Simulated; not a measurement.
# Hf3ZrS8: properties of a relaxed candidate, part 2 of 4

This session takes a relaxed cell of Hf3ZrS8 and sets out to see whether it has a gap, which orbitals make up the states near it and how charge is shared, tighten the relaxation and compute its phonons.

DFT PBE, scalar-relativistic, plane waves, PAW. The steps go on from the part before.

### Step 4. A stricter relaxation, on the response runs' mesh and smearing

File input.yaml:

```yaml
crystal:
  lattice:
    - [6.8156956297, -3.6611717091, 0.0002438987]
    - [6.8156956297, 3.6611717091, 0.0002438987]
    - [-0.000747744, 0.0, 6.3389079272]
  atoms:
    - { symbol: Zr, position: [0.5, 0.5, 0.5] }
    - { symbol: Hf, position: [0.2496748677, 0.7503251323, 0.0] }
    - { symbol: Hf, position: [0.7503251323, 0.2496748677, 0.0] }
    - { symbol: Hf, position: [0.0, 0.0, 0.5] }
    - { symbol: S, position: [0.1060056663, 0.1060056663, 0.1669781191] }
    - { symbol: S, position: [0.6061947482, 0.6061947482, 0.164093735] }
    - { symbol: S, position: [0.3544732597, 0.8579440511, 0.6677831382] }
    - { symbol: S, position: [0.8579440511, 0.3544732597, 0.6677831382] }
    - { symbol: S, position: [0.1420559489, 0.6455267403, 0.3322168618] }
    - { symbol: S, position: [0.6455267403, 0.1420559489, 0.3322168618] }
    - { symbol: S, position: [0.3938052518, 0.3938052518, 0.835906265] }
    - { symbol: S, position: [0.8939943337, 0.8939943337, 0.8330218809] }
basis:
  ecutwfc: 420
kpoints:
  mp_grid: { grid: [4, 4, 4] }
hamiltonian:
  xc: pbe
scf:
  occupations: { method: fixed }
output:
  forces: true
  stress: true
  eigenvalues: true
relax:
  adjacent_minimum: "off"
  f_tol: 0.001
  max_steps: 60
  cell: { stress_tol: 0.01 }
```

The run is started by

```console
dft run input.yaml --threads 4 --pin off --max-ram 8192MiB --backend cpu --events-out ev --progress --plain --runs-dir out
```

Log:

```text
Warning: RAYON_NUM_THREADS=4 ignored (pool sized by the plan → 4); use --threads N
Engine: dft, x86_64-unknown-linux-gnu
Pseudopotentials: kind: paw
Pseudopotential: Zr, paw, valence charge 12, recommended cutoff 420 eV (normal), Zr.paw
Pseudopotential: Hf, paw, valence charge 26, recommended cutoff 420 eV (normal), Hf.paw
Pseudopotential: S, paw, valence charge 6, recommended cutoff 420 eV (normal), S.paw
Functional definition: PBE
  parameter kappa = 0.804
  parameter beta = 0.06672455060314922
  exchange = pbe_x(kappa = kappa, mu = beta*pi^2/3)
  correlation = pbe_c(beta = beta)
Crystal: 12 atoms, lattice volume = 316.355 Å³
Basis set: ecut = 420 eV, 6191 PW (Γ), exchange–correlation on 108×108×90 points (8 copies of the dense FFT grid, shifted against one another)
Bands: 83, of which v1, the nominal top of the filled ones, is band 69 counted from 1 (68 counted from 0)
Symmetry: 4 space group operations
Space group: C2/m (ITA 12), of the structure as read, at distance tolerance 6.8e-5 Å
k-points: 24 of 64
Non-local potential: Zr, projectors of the file, l = 0: 3, l = 1: 2, l = 2: 2, l = 3: 2
Non-local potential: Hf, projectors of the file, l = 0: 3, l = 1: 2, l = 2: 2, l = 3: 3
Non-local potential: S, projectors of the file, l = 0: 2, l = 1: 2, l = 2: 2
PAW form: soft (Blöchl's): semilocal exchange-correlation on the pseudo side does not see the compensation charge
PAW one-centre angular grid: Zr, 590 points (default); XC on 64 Gauss nodes
PAW one-centre angular grid: Hf, 590 points (default); XC on 64 Gauss nodes
PAW one-centre angular grid: S, 110 points (default); XC on 64 Gauss nodes
Initial density: superposition of atomic densities (neutral atoms: chi_scale 0, normalization atom), corrected by the library's trained network
Initial wavefunctions: pseudopotential atomic-orbital guess
Functional: x = pbe(κ = 0.804, μ = 0.2195149727645171), c = pbe(β = 0.06672455060314922)
SCF iter   1: F=—  HF=-58583.289993 eV  |F-HF|=—  |Δ(HF+E_count)|=         —  Δρ=1.40e-3  dr2=7.67e-3  ethr=1.77e-3  ⟨swp⟩=5.0  Hψ=6006  notcnv=0  defer=272
preconditioner: auto → Resta (q_TF=auto, 2.376 Å⁻¹)  ε∞=5.0  [insulator: Δε(μ)=1.184 eV  Ē_g=10.739 eV  n_scr=70 (ndim 8)  ℏωp=21.5 eV  f_vac=0.201  ε∞_Penn≈5.0]
SCF iter   2: F=—  HF=-58583.285487 eV  |F-HF|=—  |Δ(HF+E_count)|=   4.51e-3  Δρ=8.20e-4  dr2=2.16e-3  ethr=5.55e-6  ⟨swp⟩=2.2  Hψ=3919  notcnv=0  defer=288
SCF iter   3: F=—  HF=-58583.286191 eV  |F-HF|=—  |Δ(HF+E_count)|=   7.04e-4  Δρ=1.83e-4  dr2=4.13e-4  ethr=1.57e-6  ⟨swp⟩=2.0  Hψ=2476  notcnv=0  defer=288
SCF iter   4: F=—  HF=-58583.286219 eV  |F-HF|=—  |Δ(HF+E_count)|=   2.83e-5  Δρ=8.09e-5  dr2=4.27e-5  ethr=2.99e-7  ⟨swp⟩=2.2  Hψ=2543  notcnv=0  defer=211
SCF iter   5: F=—  HF=-58583.286362 eV  |F-HF|=—  |Δ(HF+E_count)|=   1.43e-4  Δρ=4.95e-5  dr2=1.16e-5  ethr=3.10e-8  ⟨swp⟩=2.0  Hψ=3442  notcnv=0  defer=198
SCF iter   6: F=—  HF=-58583.286364 eV  |F-HF|=—  |Δ(HF+E_count)|=   1.70e-6  Δρ=1.90e-5  dr2=1.82e-6  ethr=8.40e-9  ⟨swp⟩=2.0  Hψ=3446  notcnv=0  defer=198
SCF iter   7: F=—  HF=-58583.286364 eV  |F-HF|=—  |Δ(HF+E_count)|=   2.49e-7  Δρ=7.99e-6  dr2=2.78e-7  ethr=1.32e-9  ⟨swp⟩=2.0  Hψ=3320  notcnv=0  defer=198
SCF iter   8: F=-58583.286364 eV  HF=-58583.286364 eV  |F-HF|=1.94e-9  |Δ(HF+E_count)|=   3.26e-7  Δρ=2.85e-6  dr2=6.13e-8  ethr=7.25e-11  ⟨swp⟩=13.5  Hψ=9676  notcnv=0
SCF 1 converged in 8 iterations: F = -58583.286364 eV  dr2 = 6.13e-8
relax step   1: F+E_penalty+E_count = -58583.28636423 eV  Δ(F+E_penalty+E_count) = +0.000e0 eV  max|allowed force component| = 2.723e-3 eV/Å  Δτ_max = 0.0000 Å  P = -0.016 GPa  Ω = 316.355 Å³  (8 SCF iters, dr2 threshold 1.00e-7 eV, accepted)
Crystal: 12 atoms, lattice volume = 316.364 Å³
Basis set: ecut = 420 eV, 6183 PW (Γ), exchange–correlation on 108×108×90 points (8 copies of the dense FFT grid, shifted against one another)
Initial density: handed on by an earlier stage of this run
Initial wavefunctions: those handed on with the density
iter 1 solved again at ethr=5.60e-9 eV; its pass at ethr=3.10e-3 eV (dr2=7.73e-6 eV) is discarded
SCF iter   1: F=—  HF=-58583.286297 eV  |F-HF|=—  |Δ(HF+E_count)|=         —  Δρ=3.43e-5  dr2=6.88e-6  ethr=5.60e-9  ⟨swp⟩=3.0  Hψ=7584  notcnv=0  defer=197
preconditioner: auto → Resta (q_TF=auto, 2.376 Å⁻¹)  ε∞=5.0  [insulator: Δε(μ)=1.188 eV  Ē_g=10.725 eV  n_scr=70 (ndim 8)  ℏωp=21.5 eV  f_vac=0.201  ε∞_Penn≈5.0]
SCF iter   2: F=—  HF=-58583.286370 eV  |F-HF|=—  |Δ(HF+E_count)|=   7.26e-5  Δρ=1.43e-5  dr2=5.40e-7  ethr=4.99e-9  ⟨swp⟩=2.0  Hψ=2329  notcnv=0  defer=197
SCF iter   3: F=—  HF=-58583.286370 eV  |F-HF|=—  |Δ(HF+E_count)|=   1.11e-8  Δρ=6.28e-6  dr2=1.31e-7  ethr=3.91e-10  ⟨swp⟩=2.0  Hψ=2956  notcnv=0  defer=197
SCF iter   4: F=—  HF=-58583.286370 eV  |F-HF|=—  |Δ(HF+E_count)|=   3.42e-8  Δρ=2.19e-6  dr2=2.82e-8  ethr=9.51e-11  ⟨swp⟩=2.0  Hψ=3392  notcnv=0  defer=197
SCF iter   5: F=—  HF=-58583.286370 eV  |F-HF|=—  |Δ(HF+E_count)|=   2.45e-9  Δρ=9.80e-7  dr2=7.38e-9  ethr=2.04e-11  ⟨swp⟩=2.0  Hψ=3371  notcnv=0  defer=197
SCF iter   6: F=—  HF=-58583.286370 eV  |F-HF|=—  |Δ(HF+E_count)|=   4.75e-9  Δρ=3.74e-7  dr2=1.07e-9  ethr=5.35e-12  ⟨swp⟩=2.1  Hψ=2605  notcnv=0  defer=197
SCF iter   7: F=-58583.286370 eV  HF=-58583.286370 eV  |F-HF|=7.28e-11  |Δ(HF+E_count)|=  7.57e-10  Δρ=1.11e-7  dr2=3.99e-11  ethr=1.00e-12  ⟨swp⟩=8.9  Hψ=8962  notcnv=0
SCF 2 converged in 7 iterations: F = -58583.286370 eV  dr2 = 3.99e-11
relax step   2: F+E_penalty+E_count = -58583.28637002 eV  Δ(F+E_penalty+E_count) = -5.794e-6 eV  max|allowed force component| = 2.190e-3 eV/Å  Δτ_max = 0.0007 Å  P = +0.018 GPa  Ω = 316.364 Å³  energy of the carried Pulay correction = -1.009e-6 eV  (7 SCF iters, dr2 threshold 1.06e-9 eV, accepted)
Crystal: 12 atoms, lattice volume = 316.476 Å³
Basis set: ecut = 420 eV, 6199 PW (Γ), exchange–correlation on 108×108×90 points (8 copies of the dense FFT grid, shifted against one another)
iter 1 solved again at ethr=6.22e-9 eV; its pass at ethr=3.10e-3 eV (dr2=8.58e-6 eV) is discarded
SCF iter   1: F=—  HF=-58583.286292 eV  |F-HF|=—  |Δ(HF+E_count)|=         —  Δρ=2.71e-5  dr2=8.75e-6  ethr=6.22e-9  ⟨swp⟩=2.0  Hψ=7244  notcnv=0  defer=116
preconditioner: auto → Resta (q_TF=auto, 2.376 Å⁻¹)  ε∞=5.0  [insulator: Δε(μ)=1.189 eV  Ē_g=10.725 eV  n_scr=70 (ndim 8)  ℏωp=21.5 eV  f_vac=0.201  ε∞_Penn≈5.0]
SCF iter   2: F=—  HF=-58583.286364 eV  |F-HF|=—  |Δ(HF+E_count)|=   7.18e-5  Δρ=1.27e-5  dr2=1.33e-6  ethr=6.22e-9  ⟨swp⟩=2.0  Hψ=2371  notcnv=0  defer=116
SCF iter   3: F=—  HF=-58583.286364 eV  |F-HF|=—  |Δ(HF+E_count)|=   3.06e-7  Δρ=4.58e-6  dr2=2.48e-7  ethr=9.61e-10  ⟨swp⟩=2.0  Hψ=3064  notcnv=0  defer=116
SCF iter   4: F=—  HF=-58583.286364 eV  |F-HF|=—  |Δ(HF+E_count)|=   4.15e-8  Δρ=2.64e-6  dr2=5.00e-8  ethr=1.80e-10  ⟨swp⟩=2.0  Hψ=3056  notcnv=0  defer=116
SCF iter   5: F=—  HF=-58583.286364 eV  |F-HF|=—  |Δ(HF+E_count)|=   1.88e-9  Δρ=1.26e-6  dr2=1.01e-8  ethr=3.62e-11  ⟨swp⟩=2.0  Hψ=3046  notcnv=0  defer=116
SCF iter   6: F=—  HF=-58583.286364 eV  |F-HF|=—  |Δ(HF+E_count)|=   6.39e-9  Δρ=4.98e-7  dr2=1.13e-9  ethr=7.35e-12  ⟨swp⟩=2.8  Hψ=3152  notcnv=0  defer=116
SCF iter   7: F=-58583.286364 eV  HF=-58583.286364 eV  |F-HF|=1.89e-10  |Δ(HF+E_count)|=   1.56e-9  Δρ=1.61e-7  dr2=1.07e-10  ethr=1.00e-12  ⟨swp⟩=7.2  Hψ=8605  notcnv=0
SCF 3 converged in 7 iterations: F = -58583.286364 eV  dr2 = 1.07e-10
relax step   3: F+E_penalty+E_count = -58583.28636356 eV  Δ(F+E_penalty+E_count) = +6.464e-6 eV  max|allowed force component| = 9.842e-4 eV/Å  Δτ_max = 0.0004 Å  P = +0.008 GPa  Ω = 316.476 Å³  energy of the carried Pulay correction = -1.363e-5 eV  (7 SCF iters, dr2 threshold 9.70e-10 eV, accepted)
[... 13 lines left out ...]
relax step   4: F+E_penalty+E_count = -58583.28633059 eV  Δ(F+E_penalty+E_count) = +3.296e-5 eV  max|allowed force component| = 7.558e-4 eV/Å  Δτ_max = 0.0018 Å  P = +0.000 GPa  Ω = 316.899 Å³  energy of the carried Pulay correction = -6.125e-5 eV  (8 SCF iters, dr2 threshold 3.79e-10 eV, accepted)
[... 17 lines left out ...]
relax step   5: F+E_penalty+E_count = -58583.28625914 eV  Δ(F+E_penalty+E_count) = +7.145e-5 eV  max|allowed force component| = 1.439e-3 eV/Å  Δτ_max = 0.0032 Å  P = -0.001 GPa  Ω = 317.588 Å³  energy of the carried Pulay correction = -1.386e-4 eV  (12 SCF iters, accepted)
[... 12 lines left out ...]
relax step   6: F+E_penalty+E_count = -58583.28626647 eV  Δ(F+E_penalty+E_count) = -7.325e-6 eV  max|allowed force component| = 5.276e-4 eV/Å  Δτ_max = 0.0003 Å  P = -0.001 GPa  Ω = 317.536 Å³  energy of the carried Pulay correction = -1.328e-4 eV  (7 SCF iters, dr2 threshold 1.29e-10 eV, accepted)
Initial wavefunctions: pseudopotential atomic-orbital guess (no wavefunctions were taken with the density)
iter 1 solved again at ethr=5.44e-8 eV; its pass at ethr=3.10e-3 eV (dr2=7.51e-5 eV) is discarded
SCF iter   1: F=—  HF=-58583.286296 eV  |F-HF|=—  |Δ(HF+E_count)|=         —  Δρ=4.02e-6  dr2=8.28e-9  ethr=5.44e-8  ⟨swp⟩=4.0  Hψ=12585  notcnv=0  defer=287
eigensolver tolerance schedule: the retry pair's looser diagonalisation over-reported the residual by 9065.21 of it (diagonalisation noise at 0.19 of the residual, at the tolerance the schedule requests for it); recorded, not acted on — ethr = c·dr2/N_el stays at c = 1.0e-1
preconditioner: auto → Resta (q_TF=auto, 2.375 Å⁻¹)  ε∞=5.0  [insulator: Δε(μ)=1.189 eV  Ē_g=10.735 eV  n_scr=70 (ndim 8)  ℏωp=21.5 eV  f_vac=0.204  ε∞_Penn≈5.0]
SCF iter   2: F=—  HF=-58583.286391 eV  |F-HF|=—  |Δ(HF+E_count)|=   9.46e-5  Δρ=2.62e-6  dr2=1.41e-8  ethr=6.00e-12  ⟨swp⟩=3.9  Hψ=5117  notcnv=0  defer=256
SCF iter   3: F=—  HF=-58583.286391 eV  |F-HF|=—  |Δ(HF+E_count)|=   6.57e-8  Δρ=1.49e-6  dr2=1.80e-9  ethr=6.00e-12  ⟨swp⟩=2.0  Hψ=3316  notcnv=0  defer=256
SCF iter   4: F=—  HF=-58583.286391 eV  |F-HF|=—  |Δ(HF+E_count)|=   5.65e-8  Δρ=2.03e-7  dr2=1.70e-10  ethr=1.30e-12  ⟨swp⟩=2.0  Hψ=3354  notcnv=0  defer=256
SCF iter   5: F=—  HF=-58583.286391 eV  |F-HF|=—  |Δ(HF+E_count)|=  8.73e-11  Δρ=8.53e-8  dr2=7.98e-12  ethr=1.00e-12  ⟨swp⟩=1.1  Hψ=1833  notcnv=0  defer=256
SCF iter   6: F=-58583.286391 eV  HF=-58583.286391 eV  |F-HF|=1.46e-11  |Δ(HF+E_count)|=  9.46e-11  Δρ=2.69e-8  dr2=1.57e-12  ethr=1.00e-12  ⟨swp⟩=14.4  Hψ=11416  notcnv=0
SCF 7 converged in 6 iterations: F = -58583.286391 eV  dr2 = 1.57e-12
relax step   7: F+E_penalty+E_count = -58583.28639085 eV  Δ(F+E_penalty+E_count) = -1.244e-4 eV  max|allowed force component| = 5.399e-4 eV/Å  Δτ_max = 0.0000 Å  P = -0.001 GPa  Ω = 317.536 Å³  stress off target by 3.10e-3 GPa  SCF on the basis re-selected at this cell (its energy is not comparable with the rows above)  (6 SCF iters)
basis re-selected at this cell: Δ(F+E_penalty+E_count) = -1.244e-4 eV, ΔP = +0.000 GPa vs the last step (what re-selecting the basis moved, of the pressure what is left beyond the Pulay correction that the steps carried, after the strain that the cell walked since its last selection, with what the two solves' SCF thresholds leave and, on support functions, any second-order correction that the steps lacked; it is no measure of the basis error at this ecutwfc). This SCF's stress stands 3.10e-3 GPa from its target on what of the cell is left free (relax.cell.stress_tol is 1.00e-2 GPa) and its largest allowed force component is 5.40e-4 eV/Å (relax.f_tol is 1.00e-3 eV/Å): within both
SCF converged after 6 iterations
Free energy (F): -58583.286391 eV
Harris-Foulkes:  -58583.286391 eV  (|F-HF|=1.46e-11)
Internal energy: -58583.286391 eV  (E = F + TS)
E sigma→0 (E₀):  -58583.286391 eV
Fermi energy:    6.156246 eV
--- Per-component energies (eV) ---
  E_band       = -1125.344187
  E_kinetic    = 2444.697713
  E_local      = -30792.347781  (includes V_loc(G=0)·N_el)
  E_nonlocal   = -3426.570284
  E_hartree    = 14088.826931
  E_xc         = -1837.170238
  E_vxc        = -1686.533164  (∫ρ·V_xc dr)
  E_paw        = -28535.321656  (= ΣΔE_a)
  E_vpaw       = 4157.755430  (= ΣTr[D̂ρ^β])
  E_aug_tail   = 0.000032  (compensation charges beyond the density's cutoff)
  E_ewald      = -10525.401109
  E_smearing   = -0.000000  (= −TS)
  E_closure    = -0.000000  (closes the sum)
  Σ components = -58583.286391   (vs F -58583.286391, Δ=0.00e0)
--- Forces (eV/Å), atoms counted from 1 ---
  atom   1  Zr     0.00000000     0.00000000     0.00000000
  atom   2  Hf     0.00000000     0.00012943     0.00000000
  atom   3  Hf     0.00000000    -0.00012943     0.00000000
  atom   4  Hf     0.00000000     0.00000000     0.00000000
  atom   5  S     -0.00039452     0.00000000     0.00005919
  atom   6  S     -0.00053989     0.00000000     0.00010620
  atom   7  S     -0.00052876    -0.00013364    -0.00008134
  atom   8  S     -0.00052876     0.00013364    -0.00008134
  atom   9  S      0.00052876    -0.00013364     0.00008134
  atom  10  S      0.00052876     0.00013364     0.00008134
  atom  11  S      0.00053989     0.00000000    -0.00010620
  atom  12  S      0.00039452     0.00000000    -0.00005919
  max |Σ_I F_I| component: 2.71e-19 eV/Å
--- Stress (GPa, compression-positive) ---
       -0.003099       0.000000      -0.000024
        0.000000       0.000489       0.000000
       -0.000024       0.000000       0.000395
  P = ⅓ Tr σ = -0.0007 GPa (-0.007 kbar)
--- Band table (eV; the first three rows and the last of 24) ---
  k-point 0: bands = ["-55.7737", "-55.7704", "-55.7645", "-42.7988", "-24.4887", "-24.4844", "-24.4381", "-24.4228", "-24.4181", "-24.4137", "-24.4094", "-24.3617", "-24.3591", "-20.8333", "-20.8331", "-20.8225", "-6.5389", "-5.8565", "-5.8234", "-5.8031", "-5.7806", "-5.7679", "-5.7352", "-5.7343", "-5.7286", "-5.7230", "-5.7215", "-5.7190", "-5.7177", "-5.7170", "-5.7167", "-5.7124", "-5.7104", "-5.7085", "-5.7075", "-5.7036", "-5.7035", "-5.7003", "-5.4810", "-5.2151", "-5.1895", "-5.1873", "-5.1399", "-5.0299", "-4.9107", "1.5893", "2.0565", "2.2592", "2.4664", "2.7859", "2.8250", "3.3170", "3.5448", "3.5449", "3.5651", "3.6355", "3.7843", "3.9170", "4.0570", "4.1250", "4.1950", "4.2191", "4.7869", "4.9824", "5.0332", "5.1103", "5.6970", "6.1543", "6.1562", "7.4535", "8.0839", "8.1048", "8.5164", "8.8176", "8.8664", "8.9790", "9.1711", "9.9215", "10.0692", "10.2163", "10.2169", "11.1515", "11.4532"]
  k-point 1: bands = ["-55.7735", "-55.7704", "-55.7647", "-42.7988", "-24.5005", "-24.4596", "-24.4497", "-24.4351", "-24.4141", "-24.4121", "-24.3900", "-24.3751", "-24.3600", "-20.8339", "-20.8329", "-20.8225", "-6.3805", "-5.8545", "-5.8207", "-5.8141", "-5.7927", "-5.7481", "-5.7373", "-5.7340", "-5.7284", "-5.7234", "-5.7213", "-5.7192", "-5.7179", "-5.7176", "-5.7149", "-5.7122", "-5.7098", "-5.7098", "-5.7088", "-5.7075", "-5.7034", "-5.7022", "-5.4838", "-5.4008", "-5.3809", "-5.0756", "-5.0475", "-4.9827", "-4.9774", "1.7850", "1.8779", "2.0761", "2.3252", "2.9974", "2.9999", "3.1448", "3.2877", "3.6338", "3.7413", "3.7769", "3.8217", "3.8369", "4.0644", "4.0682", "4.5011", "4.5760", "5.0350", "5.0529", "5.1100", "5.1128", "5.1950", "5.7730", "5.8955", "7.5444", "7.8774", "7.9037", "8.1388", "8.5963", "9.0451", "9.6570", "9.7416", "9.9514", "9.9933", "10.1300", "10.2337", "11.0751", "11.4828"]
  k-point 2: bands = ["-55.7732", "-55.7704", "-55.7650", "-42.7988", "-24.5048", "-24.4617", "-24.4362", "-24.4272", "-24.4161", "-24.4140", "-24.3981", "-24.3758", "-24.3622", "-20.8347", "-20.8324", "-20.8226", "-6.0300", "-6.0072", "-5.8344", "-5.8157", "-5.7974", "-5.7602", "-5.7335", "-5.7287", "-5.7240", "-5.7213", "-5.7184", "-5.7183", "-5.7181", "-5.7134", "-5.7118", "-5.7094", "-5.7076", "-5.7071", "-5.7067", "-5.7034", "-5.7011", "-5.6649", "-5.6177", "-5.5060", "-5.4721", "-5.1427", "-5.1020", "-4.8979", "-4.8952", "1.4993", "1.6576", "2.5797", "2.7115", "3.0212", "3.0535", "3.1751", "3.1948", "3.7596", "3.7602", "3.7635", "3.7852", "3.8036", "3.8106", "3.9254", "3.9712", "5.0747", "5.0794", "5.1388", "5.1714", "5.2648", "5.2865", "5.7675", "5.7725", "7.3456", "7.3763", "7.7414", "7.9079", "9.1706", "9.4554", "9.4770", "9.7343", "9.9217", "10.1201", "10.2403", "10.2573", "11.1061", "11.4444"]
  k-point 23: bands = ["-55.7732", "-55.7704", "-55.7650", "-42.7988", "-24.5048", "-24.4617", "-24.4362", "-24.4272", "-24.4161", "-24.4140", "-24.3981", "-24.3758", "-24.3622", "-20.8347", "-20.8324", "-20.8226", "-6.0035", "-5.9845", "-5.8404", "-5.8168", "-5.7987", "-5.7635", "-5.7335", "-5.7287", "-5.7240", "-5.7213", "-5.7184", "-5.7183", "-5.7180", "-5.7134", "-5.7118", "-5.7094", "-5.7076", "-5.7071", "-5.7067", "-5.7034", "-5.7011", "-5.6609", "-5.6090", "-5.4939", "-5.4587", "-5.1801", "-5.1377", "-4.9135", "-4.9105", "1.5250", "1.6856", "2.6503", "2.7087", "2.9832", "3.0489", "3.3071", "3.3273", "3.7737", "3.7866", "3.7902", "3.8068", "3.9029", "3.9153", "3.9177", "3.9653", "4.7827", "4.7866", "5.0951", "5.1287", "5.2677", "5.2888", "5.5617", "5.5772", "7.4345", "7.4668", "7.7008", "7.8531", "9.1830", "9.4905", "9.6262", "9.9303", "9.9521", "10.1165", "10.2461", "10.2648", "10.8208", "11.1165"]
--- Relaxed structure (6 steps of the walk, 6 accepted, 1 SCFs on fresh bases) ---
  F+E_penalty+E_count = -58583.28639085 eV   max|allowed force component| = 5.399e-4 eV/Å   (the final SCF, on the basis selected at the relaxed cell)
  cell:  # Å, volume = 317.5362 Å³
    - [6.842623996445151, -3.6607738256306366, 0.00012654665265756973]
    - [6.842623996445151, 3.6607738256306366, 0.0001265466526575699]
    - [-0.0008598165849934912, 1.523729371616483e-19, 6.338224364367369]
  atoms:
    - { symbol: Zr, position: [0.4999999999999999, 0.4999999999999999, 0.49999999999999994] }
    - { symbol: Hf, position: [0.24967837479215596, 0.7503216252078438, 0.0] }
    - { symbol: Hf, position: [0.7503216252078438, 0.24967837479215596, -3.3881317890172014e-21] }
    - { symbol: Hf, position: [-6.776263578034403e-21, 0.0, 0.4999999999999999] }
    - { symbol: S, position: [0.1055897970057421, 0.1055897970057421, 0.16698672202918619] }
    - { symbol: S, position: [0.6057798691392294, 0.6057798691392294, 0.16410640650869532] }
    - { symbol: S, position: [0.3540618457312931, 0.8575227022898284, 0.6677887486344506] }
    - { symbol: S, position: [0.8575227022898284, 0.3540618457312931, 0.6677887486344506] }
    - { symbol: S, position: [0.1424772977101715, 0.6459381542687068, 0.3322112513655489] }
    - { symbol: S, position: [0.6459381542687068, 0.1424772977101715, 0.3322112513655489] }
    - { symbol: S, position: [0.3942201308607702, 0.3942201308607702, 0.8358935934913044] }
    - { symbol: S, position: [0.8944102029942577, 0.8944102029942577, 0.8330132779708135] }
```

It took 2.5 min on 4 threads of Intel Xeon at 2.70GHz, shared host; peak memory 1.2 GiB.

The steps of the relaxation:

| step | energy from step 1 (eV/cell) | largest force component (eV/Å) | pressure (GPa) | volume (Å³) |
| --- | --- | --- | --- | --- |
| 1 | 0.0000 | 0.0027 | -0.02 | 316.36 |
| 2 | 0.0000 | 0.0022 | 0.02 | 316.36 |
| 3 | 0.0000 | 0.0010 | 0.01 | 316.48 |
| 4 | 0.0000 | 0.0008 | 0.00 | 316.90 |
| 5 | 0.0001 | 0.0014 | 0.00 | 317.59 |
| 6 | 0.0001 | 0.0005 | 0.00 | 317.54 |
| 7 | 0.0000 | 0.0005 | 0.00 | 317.54 |

Step 1 is the start. Step 7 repeats the geometry before it on a plane-wave basis chosen anew for that cell, so its energy need not be comparable with the rows above.

Lengths and angles in the start's conventional setting:

|  | before | after | change |
| --- | --- | --- | --- |
| a (Å) | 13.631 | 13.685 | +0.4 % |
| b (Å) | 7.322 | 7.322 | 0.0 % |
| c (Å) | 6.339 | 6.338 | 0.0 % |
| volume (Å³/atom) | 26.36 | 26.46 | +0.4 % |
| shortest distance (Å) | 2.556 | 2.556 | 0.0 % |
| space group (0.01 Å) | C2/m | C2/m | same |

The run keeps the 4 symmetry operations of the start, so it could not have lowered the symmetry.

(Part 2 of 4 ends here.)
